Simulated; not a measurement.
# TaCuN2 (R-3m): magnetic orders compared, part 2 of 2

Which of a few magnetic orders of TaCuN2 (R-3m) is lowest at one geometry?

DFT PBE, scalar-relativistic, plane waves, PAW.

**8. Ferromagnetic, larger cell**

File input.yaml:

```yaml
crystal:
  lattice:
    - [1.577012392, 0.910488529, 5.8420456967]
    - [-1.577012392, 0.910488529, 5.8420456967]
    - [0.0, -5.4629311743, 0.0]
  atoms:
    - { symbol: Ta, position: [0.75, 0.75, 0.25], spin: 1.0 }
    - { symbol: Cu, position: [0.0, 0.0, 0.0], spin: 1.0 }
    - { symbol: "N", position: [0.1590420081, 0.1590420081, 0.0530140027] }
    - { symbol: "N", position: [1.3409579919, 1.3409579919, 0.4469859973] }
    - { symbol: Ta, position: [1.25, 1.25, 0.75], spin: 1.0 }
    - { symbol: Cu, position: [0.5, 0.5, 0.5], spin: 1.0 }
    - { symbol: "N", position: [0.6590420081, 0.6590420081, 0.5530140027] }
    - { symbol: "N", position: [1.8409579919, 1.8409579919, 0.9469859973] }
basis:
  ecutwfc: 420
  ecutrho_ratio: 4
kpoints:
  mp_grid: { grid: [8, 8, 6] }
hamiltonian:
  xc: pbe
scf:
  occupations: { method: gaussian, width: 0.05 }
  lower_state_search: "off"
output:
  forces: true
  stress: true
  eigenvalues: true
  populations: true
magnetization:
  spin_polarized: true
```

On the command line:

```bash
$ dft run input.yaml --threads 2 --pin off --max-ram 5120MiB --backend cpu --events-out ev --progress --plain --runs-dir out
```

Output, cut to the lines that bear on the results:

```text
Warning: RAYON_NUM_THREADS=2 ignored (pool sized by the plan → 2); use --threads N
[...]
Pseudopotentials: kind: paw
Pseudopotential: Ta, paw, valence charge 13, recommended cutoff 420 eV (normal), Ta.paw
Pseudopotential: Cu, paw, valence charge 19, recommended cutoff 420 eV (normal), Cu.paw
Pseudopotential: N, paw, valence charge 5, recommended cutoff 420 eV (normal), N.paw
Functional definition: PBE
[...]
Crystal: 8 atoms, lattice volume = 100.660 Å³
Basis set: ecut = 420 eV, 1981 PW (Γ), exchange–correlation on 90×90×80 points (8 copies of the dense FFT grid, shifted against one another)
Bands: 53, of which v1, the nominal top of the filled ones, is band 42 counted from 1 (41 counted from 0)
Symmetry: 8 space group operations
Space group: R-3m (ITA 166), of the structure as read, at distance tolerance 4.7e-5 Å
Magnetic group: BNS 166.97 (UNI 1327), of the structure as read, at distance tolerance 4.7e-5 Å
k-points: 114 of 384
[...]
Starting moments: Σ|m| = 4 μB on 4 of 8 sites
[...]
WARN: the starting moments were not kept: the SCF closed with an absolute magnetisation of 5.6e-6 μB, where they sum to 4 μB in size (4 sites). That is at most 0.1 of that sum. Measured as dr2_m measures the in/out step, that magnetisation stands 3.1e-12 eV from none, at or under the [...]
Fermi energy:    12.971353 eV
[...]
--- Forces (eV/Å), atoms counted from 1 ---
  atom   1  Ta     0.00000000     0.00000000     0.00000000
  atom   2  Cu     0.00000000     0.00000000    -0.00000000
  atom   3  N      0.00000000    -0.00022924     0.00119874
  atom   4  N      0.00000000     0.00022924    -0.00119874
  atom   5  Ta     0.00000000     0.00000000     0.00000000
  atom   6  Cu     0.00000000    -0.00000000     0.00000000
  atom   7  N      0.00000000    -0.00022924     0.00119874
  atom   8  N      0.00000000     0.00022924    -0.00119874
[...]
--- Stress (GPa, compression-positive) ---
        0.028362       0.000000       0.000000
        0.000000      -0.016860       0.002621
        0.000000       0.002621      -0.002758
  P = ⅓ Tr σ = 0.0029 GPa (0.029 kbar)
--- Band table (eV; the first three rows and the last of 228) ---
[...]
--- Löwdin populations: 8 sites ---
  site symbol       q [e]    m [muB]
     0     Ta     11.6712    -0.0000
     1     Cu     18.3918     0.0000
     2      N      5.8869     0.0000
     3      N      5.8869     0.0000
     4     Ta     11.6712    -0.0000
     5     Cu     18.3918     0.0000
     6      N      5.8869     0.0000
     7      N      5.8869     0.0000
  spilling = 0.003888 (of n_electrons = 84.000000)
```

It took 22 s on 2 threads of AMD EPYC 9R45 (Zen 5), shared host; peak memory 1 GiB.

Result: volume 12.582 Å³/atom, pressure 0.00 GPa, gap on the mesh 0.50 eV, no moment left.

**9. Antiferromagnetic, propagation vector (0, -1/2, 1/2)**

input.yaml, as its differences from that of step 8:

```diff
@@ -10,4 +10,4 @@
     - { symbol: "N", position: [1.3409579919, 1.3409579919, 0.4469859973] }
-    - { symbol: Ta, position: [1.25, 1.25, 0.75], spin: 1.0 }
-    - { symbol: Cu, position: [0.5, 0.5, 0.5], spin: 1.0 }
+    - { symbol: Ta, position: [1.25, 1.25, 0.75], spin: -1.0 }
+    - { symbol: Cu, position: [0.5, 0.5, 0.5], spin: -1.0 }
     - { symbol: "N", position: [0.6590420081, 0.6590420081, 0.5530140027] }
```

On the command line:

```bash
$ dft run input.yaml --threads 2 --pin off --max-ram 5120MiB --backend cpu --events-out ev --progress --plain --runs-dir out
```

Output, cut to the lines that bear on the results:

```text
Warning: RAYON_NUM_THREADS=2 ignored (pool sized by the plan → 2); use --threads N
[...]
[... 5 set-up lines as earlier in the session ...]
[...]
Crystal: 8 atoms, lattice volume = 100.660 Å³
Basis set: ecut = 420 eV, 1981 PW (Γ), exchange–correlation on 90×90×80 points (8 copies of the dense FFT grid, shifted against one another)
Bands: 53, of which v1, the nominal top of the filled ones, is band 42 counted from 1 (41 counted from 0)
Symmetry: 2 space group operations
Space group: Cm (ITA 8), of the structure as read, at distance tolerance 4.7e-5 Å
Magnetic group: BNS 8.35 (UNI 42), of the structure as read, at distance tolerance 4.7e-5 Å
k-points: 114 of 384 (time reversal used)
[...]
Starting moments: Σ|m| = 4 μB on 4 of 8 sites
[...]
WARN: the starting moments were not kept: the SCF closed with an absolute magnetisation of 1.1e-5 μB, where they sum to 4 μB in size (4 sites). That is at most 0.1 of that sum. Measured as dr2_m measures the in/out step, that magnetisation stands 2.4e-11 eV from none, at or under the [...]
Fermi energy:    12.971351 eV
[...]
--- Forces (eV/Å), atoms counted from 1 ---
  atom   1  Ta     0.00000000     0.00000392    -0.00000116
  atom   2  Cu     0.00000000    -0.00000006    -0.00000007
  atom   3  N      0.00000000    -0.00022977     0.00120389
  atom   4  N      0.00000000     0.00022867    -0.00120085
  atom   5  Ta     0.00000000    -0.00000392     0.00000301
  atom   6  Cu     0.00000000     0.00000006    -0.00000151
  atom   7  N      0.00000000    -0.00022856     0.00120110
  atom   8  N      0.00000000     0.00022967    -0.00120345
[...]
--- Stress (GPa, compression-positive) ---
        0.028370       0.000000       0.000000
        0.000000      -0.016851       0.002622
        0.000000       0.002622      -0.002724
  P = ⅓ Tr σ = 0.0029 GPa (0.029 kbar)
--- Band table (eV; the first three rows and the last of 228) ---
[...]
--- Löwdin populations: 8 sites ---
  site symbol       q [e]    m [muB]
     0     Ta     11.6712    -0.0000
     1     Cu     18.3918     0.0000
     2      N      5.8869     0.0000
     3      N      5.8868     0.0000
     4     Ta     11.6712     0.0000
     5     Cu     18.3918    -0.0000
     6      N      5.8868    -0.0000
     7      N      5.8869    -0.0000
  spilling = 0.003888 (of n_electrons = 84.000000)
```

Wall time 37 s (2 threads of AMD EPYC 9R45 (Zen 5), shared host); peak memory 1.1 GiB.

Read off: volume 12.582 Å³/atom, pressure 0.00 GPa, mesh gap 0.50 eV, no moment left.

In this order, neighbours among magnetic atoms: 5 of 12 parallel, 3 of 6 parallel (shell by shell, nearest first).

**10. No spin polarisation**

File input.yaml:

```yaml
crystal:
  lattice:
    - [1.577012392, 0.910488529, 5.8420456967]
    - [-1.577012392, 0.910488529, 5.8420456967]
    - [0.0, -1.8209770581, 5.8420456967]
  atoms:
    - { symbol: Ta, position: [0.5, 0.5, 0.5] }
    - { symbol: Cu, position: [0.0, 0.0, 0.0] }
    - { symbol: "N", position: [0.1060280054, 0.1060280054, 0.1060280054] }
    - { symbol: "N", position: [0.8939719946, 0.8939719946, 0.8939719946] }
basis:
  ecutwfc: 420
  ecutrho_ratio: 4
kpoints:
  mp_grid: { grid: [12, 12, 12] }
hamiltonian:
  xc: pbe
scf:
  occupations: { method: gaussian, width: 0.05 }
output:
  forces: true
  stress: true
  eigenvalues: true
```

On the command line:

```bash
$ dft run input.yaml --threads 2 --pin off --max-ram 5120MiB --backend cpu --events-out ev --progress --plain --runs-dir out
```

Output, cut to the lines that bear on the results:

```text
Warning: RAYON_NUM_THREADS=2 ignored (pool sized by the plan → 2); use --threads N
[...]
[... 5 set-up lines as earlier in the session ...]
[...]
Crystal: 4 atoms, lattice volume = 50.330 Å³
Basis set: ecut = 420 eV, 991 PW (Γ), FFT grids on a1−a3, a2−a3, a3, exchange–correlation on 48×48×90 points (8 copies of the dense FFT grid, shifted against one another)
Bands: 26, of which v1, the nominal top of the filled ones, is band 21 counted from 1 (20 counted from 0)
[... 2 set-up lines as earlier in the session ...]
k-points: 189 of 1728
[...]
SCF iter   1: F=—  HF=-17327.563800 eV  |F-HF|=—  |Δ(HF+E_count)|=         —  Δρ=3.46e-3  dr2=4.48e-3  ethr=1.77e-3  ⟨swp⟩=5.9  Hψ=20042  notcnv=0
[...]
SCF iter   6: F=-17327.564714 eV  HF=-17327.564714 eV  |F-HF|=9.40e-9  |Δ(HF+E_count)|=   1.24e-7  Δρ=5.95e-6  dr2=9.00e-9  ethr=2.38e-10  ⟨swp⟩=5.0  Hψ=17188  notcnv=0
[...]
SCF converged after 6 iterations
Free energy (F): -17327.564714 eV
[...]
E sigma→0 (E₀):  -17327.564714 eV
Fermi energy:    12.971227 eV
[...]
--- Forces (eV/Å), atoms counted from 1 ---
  atom   1  Ta    -0.00000000    -0.00000000    -0.00000000
  atom   2  Cu     0.00000000     0.00000000    -0.00000000
  atom   3  N      0.00000000     0.00000000    -0.00000737
  atom   4  N     -0.00000000    -0.00000000     0.00000737
[...]
--- Stress (GPa, compression-positive) ---
        0.001855       0.000000       0.000000
        0.000000       0.001855       0.000000
        0.000000       0.000000       0.001194
  P = ⅓ Tr σ = 0.0016 GPa (0.016 kbar)
--- Band table (eV; the first three rows and the last of 189) ---
[... band rows left out ...]
[...]
```

Wall time 2 s (2 threads of AMD EPYC 9R45 (Zen 5), shared host); peak memory 0.53 GiB.

Read off: volume 12.582 Å³/atom, pressure 0.00 GPa, gap on the mesh 0.50 eV.

**11. The orders side by side**

Orders of one name are numbered as they were run above.

```csv
order,above the lowest (meV/atom),largest moment (μB),pressure (GPa),gap on the mesh (eV),order kept
ferromagnetic,0.0,0.00,0.0,0.50,no
"antiferromagnetic, in the cell as typed",0.0,0.00,0.0,0.50,no
"antiferromagnetic, propagation vector (0, 0, 3/2)",0.0,0.00,0.0,0.50,no
"antiferromagnetic, propagation vector (-1/2, 0, 1) (1)",0.0,0.00,0.0,0.50,no
"antiferromagnetic, propagation vector (-1/2, 0, 1) (2)",0.0,0.00,0.0,0.50,no
"antiferromagnetic, propagation vector (0, -1/2, 1/2)",0.0,0.00,0.0,0.50,no
no spin polarisation,0.0,0.00,0.0,0.50,yes
```

The first row is the run of the earlier session that started with parallel moments (-4331.8912 eV/atom). A larger cell is measured against the parallel state in that same cell where that was run, so that mesh errors cancel.

The work goes on in this order: no spin polarisation, the lowest.

**12. Seeking zero pressure in the chosen order**

input.yaml, as its differences from that of step 10:

```diff
@@ -23 +23,5 @@
   eigenvalues: true
+relax:
+  f_tol: 0.01
+  max_steps: 30
+  cell: { stress_tol: 0.05 }
```

On the command line:

```bash
$ dft run input.yaml --threads 2 --pin off --max-ram 5120MiB --backend cpu --events-out ev --progress --plain --runs-dir out
```

Output, cut to the lines that bear on the results:

```text
Warning: RAYON_NUM_THREADS=2 ignored (pool sized by the plan → 2); use --threads N
[...]
[... 5 set-up lines as earlier in the session ...]
[...]
Crystal: 4 atoms, lattice volume = 50.330 Å³
Basis set: ecut = 420 eV, 991 PW (Γ), FFT grids on a1−a3, a2−a3, a3, exchange–correlation on 48×48×90 points (8 copies of the dense FFT grid, shifted against one another)
Bands: 26, of which v1, the nominal top of the filled ones, is band 21 counted from 1 (20 counted from 0)
[... 2 set-up lines as earlier in the session ...]
k-points: 189 of 1728
[...]
  atom   4  N     -0.00000000    -0.00000000    -0.00001142
[...]
--- Stress (GPa, compression-positive) ---
        0.001728       0.000000       0.000000
        0.000000       0.001728       0.000000
        0.000000       0.000000       0.001169
  P = ⅓ Tr σ = 0.0015 GPa (0.015 kbar)
--- Band table (eV; the first three rows and the last of 189) ---
[... band rows left out ...]
[...]
--- Relaxed structure (1 steps of the walk, 1 accepted, 1 SCFs on fresh bases) ---
  F+E_penalty+E_count = -17327.56471402 eV   max|allowed force component| = 1.142e-5 eV/Å   (the final SCF, on the basis selected at the relaxed cell)
  cell:  # Å, volume = 50.3299 Å³
    - [1.577012391997192, 0.9104885290182879, 5.8420456967025975]
    - [-1.577012391997192, 0.9104885290182879, 5.8420456967025975]
    - [0.0, -1.8209770580865758, 5.842045696694805]
  atoms:
    - { symbol: Ta, position: [0.5, 0.5, 0.5] }
    - { symbol: Cu, position: [0.0, 0.0, 0.0] }
    - { symbol: N, position: [0.1060280054, 0.1060280054, 0.1060280054] }
    - { symbol: N, position: [0.8939719946, 0.8939719946, 0.8939719945999999] }
```

Wall time 5 s (2 threads of AMD EPYC 9R45 (Zen 5), shared host); peak memory 0.55 GiB.

The steps of the relaxation:

| step | energy from step 1 (meV/atom) | largest force component (eV/Å) | pressure (GPa) | volume (Å³/atom) |
| --- | --- | --- | --- | --- |
| 1 | 0.0 | 0.000 | 0.00 | 12.582 |
| 2 | 0.0 | 0.000 | 0.00 | 12.582 |

Step 1 is the start. Step 2 repeats the geometry before it on a plane-wave basis chosen anew for the final cell, which leaves the energy as it was. The run keeps the 12 symmetry operations that it found, so it can't reach a distortion that breaks them.

Read off: volume 12.582 Å³/atom, pressure 0.00 GPa, gap on the mesh 0.50 eV.

**13. Results**

This closing draws on all 2 parts.

```
                  quantity                      value
              orders tried                          7
                    lowest       no spin polarisation
      largest moment there                    0.00 μB
volume in the chosen order  12.58 Å³/atom at 0.00 GPa
```

**Reading.** Of the orders that kept their pattern, the lowest is: no spin polarisation. Where the order wasn't kept, moments died or turned during the run, so that row belongs to another state than the one started. Only these orders were tried, at zero temperature; the one found in experiment may not be among them. Spin–orbit coupling is left out, though the cell holds Ta; in elements this heavy it can shift levels and gaps by tenths of an eV. A run loses the moments it was seeded with; other starts can end magnetic.
